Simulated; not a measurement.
# Ge: Mo on a Ge site

Aim: put Mo on a Ge site into a supercell of Ge (P6_3/mmc host), relax it, and see where its spin, its levels and any extra charge sit.

Method: DFT PBE, scalar-relativistic, plane waves, PAW.

## 1. The system as given

The structure is hexagonal, space group P6_3/mmc (No. 194). The conventional cell has a = 3.998 Å, b = 3.998 Å, c = 6.599 Å, α = 90.00°, β = 90.00°, γ = 120.00°. Ge (site symmetry 3m) has 4 Ge at 2.45 to 2.47 Å in its first shell of neighbours.

As a file:

```cif
data_structure
_symmetry_space_group_name_H-M 'P 1'
_symmetry_Int_Tables_number 1
_cell_length_a 9.5652
_cell_length_b 9.5652
_cell_length_c 13.6886
_cell_angle_alpha 109.428
_cell_angle_beta 109.428
_cell_angle_gamma 92.750
_cell_volume 1096.00
loop_
_atom_site_label
_atom_site_type_symbol
_atom_site_fract_x
_atom_site_fract_y
_atom_site_fract_z
_atom_site_occupancy
Ge1 Ge 0.69812 0.36478 0.00000 1
Ge2 Ge 0.19812 0.86478 0.00000 1
Ge3 Ge 0.03145 0.19812 0.16667 1
Ge4 Ge 0.53145 0.69812 0.16667 1
Ge5 Ge 0.36478 0.03145 0.33333 1
Ge6 Ge 0.86478 0.53145 0.33333 1
Ge7 Ge 0.69812 0.86478 0.50000 1
Ge8 Ge 0.19812 0.36478 0.50000 1
Ge9 Ge 0.03145 0.69812 0.66667 1
Ge10 Ge 0.53145 0.19812 0.66667 1
Ge11 Ge 0.36478 0.53145 0.83333 1
Ge12 Ge 0.86478 0.03145 0.83333 1
Ge13 Ge 0.11478 0.44812 0.00000 1
Ge14 Ge 0.61478 0.94812 0.00000 1
Ge15 Ge 0.44812 0.28145 0.16667 1
Ge16 Ge 0.94812 0.78145 0.16667 1
Ge17 Ge 0.78145 0.11478 0.33333 1
Ge18 Ge 0.28145 0.61478 0.33333 1
Ge19 Ge 0.11478 0.94812 0.50000 1
Ge20 Ge 0.61478 0.44812 0.50000 1
Ge21 Ge 0.44812 0.78145 0.66667 1
Ge22 Ge 0.94812 0.28145 0.66667 1
Ge23 Ge 0.78145 0.61478 0.83333 1
Ge24 Ge 0.28145 0.11478 0.83333 1
Ge25 Ge 0.38522 0.05188 0.00000 1
Ge26 Ge 0.88522 0.55188 0.00000 1
Ge27 Ge 0.71855 0.88522 0.16667 1
Ge28 Ge 0.21855 0.38522 0.16667 1
Ge29 Ge 0.05188 0.71855 0.33333 1
Ge30 Ge 0.55188 0.21855 0.33333 1
Ge31 Ge 0.38522 0.55188 0.50000 1
Ge32 Ge 0.88522 0.05188 0.50000 1
Ge33 Ge 0.71855 0.38522 0.66667 1
Ge34 Ge 0.21855 0.88522 0.66667 1
Ge35 Ge 0.05188 0.21855 0.83333 1
Ge36 Ge 0.55188 0.71855 0.83333 1
Ge37 Ge 0.80188 0.13522 0.00000 1
Ge38 Ge 0.30188 0.63522 0.00000 1
Ge39 Ge 0.13522 0.96855 0.16667 1
Ge40 Ge 0.63522 0.46855 0.16667 1
Ge41 Ge 0.46855 0.80188 0.33333 1
Ge42 Ge 0.96855 0.30188 0.33333 1
Ge43 Ge 0.80188 0.63522 0.50000 1
Ge44 Ge 0.30188 0.13522 0.50000 1
Ge45 Ge 0.13522 0.46855 0.66667 1
Ge46 Ge 0.63522 0.96855 0.66667 1
Ge47 Ge 0.46855 0.30188 0.83333 1
Ge48 Ge 0.96855 0.80188 0.83333 1
```

The runs take a perfect supercell of 48 atoms; the defect goes to fractional position (0.698, 0.365, 0.000).

## 2. The perfect supercell

File input.yaml:

```yaml
crystal:
  lattice:
    - [-5.996379, 3.462011, 6.599378]
    - [5.996379, -3.462011, 6.599378]
    - [5.996379, 10.386033, -6.599378]
  atoms:
    - { symbol: Ge, position: [0.698117, 0.364784, 0.0] }
    - { symbol: Ge, position: [0.198117, 0.864784, 0.0] }
    - { symbol: Ge, position: [0.03145, 0.198117, 0.166667] }
    - { symbol: Ge, position: [0.53145, 0.698117, 0.166667] }
    - { symbol: Ge, position: [0.364784, 0.031451, 0.333333] }
    - { symbol: Ge, position: [0.864784, 0.531451, 0.333333] }
    - { symbol: Ge, position: [0.698117, 0.864784, 0.5] }
    - { symbol: Ge, position: [0.198117, 0.364784, 0.5] }
    - { symbol: Ge, position: [0.03145, 0.698117, 0.666667] }
    - { symbol: Ge, position: [0.53145, 0.198117, 0.666667] }
    - { symbol: Ge, position: [0.364784, 0.531451, 0.833333] }
    - { symbol: Ge, position: [0.864784, 0.031451, 0.833333] }
    - { symbol: Ge, position: [0.114784, 0.448117, 0.0] }
    - { symbol: Ge, position: [0.614784, 0.948117, 0.0] }
    - { symbol: Ge, position: [0.448117, 0.28145, 0.166667] }
    - { symbol: Ge, position: [0.948117, 0.78145, 0.166667] }
    - { symbol: Ge, position: [0.781451, 0.114784, 0.333333] }
    - { symbol: Ge, position: [0.281451, 0.614784, 0.333333] }
    - { symbol: Ge, position: [0.114784, 0.948117, 0.5] }
    - { symbol: Ge, position: [0.614784, 0.448117, 0.5] }
    - { symbol: Ge, position: [0.448117, 0.78145, 0.666667] }
    - { symbol: Ge, position: [0.948117, 0.28145, 0.666667] }
    - { symbol: Ge, position: [0.781451, 0.614784, 0.833333] }
    - { symbol: Ge, position: [0.281451, 0.114784, 0.833333] }
    - { symbol: Ge, position: [0.385216, 0.051883, 0.0] }
    - { symbol: Ge, position: [0.885216, 0.551883, 0.0] }
    - { symbol: Ge, position: [0.718549, 0.885216, 0.166667] }
    - { symbol: Ge, position: [0.218549, 0.385216, 0.166667] }
    - { symbol: Ge, position: [0.051883, 0.71855, 0.333333] }
    - { symbol: Ge, position: [0.551883, 0.21855, 0.333333] }
    - { symbol: Ge, position: [0.385216, 0.551883, 0.5] }
    - { symbol: Ge, position: [0.885216, 0.051883, 0.5] }
    - { symbol: Ge, position: [0.718549, 0.385216, 0.666667] }
    - { symbol: Ge, position: [0.218549, 0.885216, 0.666667] }
    - { symbol: Ge, position: [0.051883, 0.21855, 0.833333] }
    - { symbol: Ge, position: [0.551883, 0.71855, 0.833333] }
    - { symbol: Ge, position: [0.801883, 0.135216, 0.0] }
    - { symbol: Ge, position: [0.301883, 0.635216, 0.0] }
    - { symbol: Ge, position: [0.135216, 0.968549, 0.166667] }
    - { symbol: Ge, position: [0.635216, 0.468549, 0.166667] }
    - { symbol: Ge, position: [0.46855, 0.801883, 0.333333] }
    - { symbol: Ge, position: [0.96855, 0.301883, 0.333333] }
    - { symbol: Ge, position: [0.801883, 0.635216, 0.5] }
    - { symbol: Ge, position: [0.301883, 0.135216, 0.5] }
    - { symbol: Ge, position: [0.135216, 0.468549, 0.666667] }
    - { symbol: Ge, position: [0.635216, 0.968549, 0.666667] }
    - { symbol: Ge, position: [0.46855, 0.301883, 0.833333] }
    - { symbol: Ge, position: [0.96855, 0.801883, 0.833333] }
basis:
  ecutwfc: 420
  fft_grid_basis: typed
kpoints:
  mp_grid: { grid: [2, 2, 2] }
hamiltonian:
  xc: pbe
  pseudopotentials: { kind: paw }
scf:
  occupations: { method: gaussian, width: 0.05 }
output:
  forces: true
  stress: false
  eigenvalues: true
  bader: false
  write_density: true
  volumetric_format: npy
```

Launch:

```sh
dft run input.yaml --threads 8 --pin off --max-ram 16384MiB --backend cpu --events-out ev --progress --plain --runs-dir out
```

What it wrote (excerpt; [...] marks lines left out):

```text
Warning: the atoms were moved onto the symmetric positions of the space group found under crystal.symmetry.tolerance 1.0e-5 (fractional; no operation is sought that the atoms, as they stand in a round, miss by more than twice it, and no atom is moved by as much as it), and the run uses [...]
Warning: RAYON_NUM_THREADS=8 ignored (pool sized by the plan → 8); use --threads N
[...]
Pseudopotentials: kind: paw
Pseudopotential: Ge, paw, valence charge 14, recommended cutoff 420 eV (normal), Ge.paw
Functional definition: PBE
[...]
Crystal: 48 atoms, lattice volume = 1096.000 Å³
Basis set: ecut = 420 eV, 21365 PW (Γ), exchange–correlation on 128×128×192 points (8 copies of the dense FFT grid, shifted against one another)
Bands: 404, of which v1, the nominal top of the filled ones, is band 336 counted from 1 (335 counted from 0)
Symmetry: 96 space group operations
[...]
SCF iter   7: F=-206157.830219 eV  HF=-206157.830220 eV  |F-HF|=3.67e-9  |Δ(HF+E_count)|=   1.01e-7  Δρ=5.53e-7  dr2=2.11e-9  ethr=1.42e-11  ⟨swp⟩=3.0  Hψ=5325  notcnv=0
[...]
SCF converged after 7 iterations
Free energy (F): -206157.830219 eV
[...]
E sigma→0 (E₀):  -206157.829174 eV
Entropy (-TS):   -0.002092 eV (-0.044 meV/atom)
Fermi energy:    8.562844 eV
[...]
--- Forces (eV/Å), atoms counted from 1 ---
  atom   1  Ge    -0.01421914     0.00820942     0.03752601
  atom   2  Ge    -0.01421914     0.00820942     0.03752601
  atom   3  Ge    -0.01421914     0.00820942     0.03752601
  atom   4  Ge    -0.01421914     0.00820942     0.03752601
  atom   5  Ge    -0.01421914     0.00820942     0.03752601
  atom   6  Ge    -0.01421914     0.00820942     0.03752601
  atom   7  Ge    -0.01421914     0.00820942     0.03752601
  atom   8  Ge    -0.01421914     0.00820942     0.03752601
[...]
--- Band table (eV; the first three rows and the last of 5) ---
[...]
```

Wall time 19 s (8 threads of Arm Neoverse V2, shared host); peak memory 8.9 GiB.

(Part 1 of 4 ends here.)
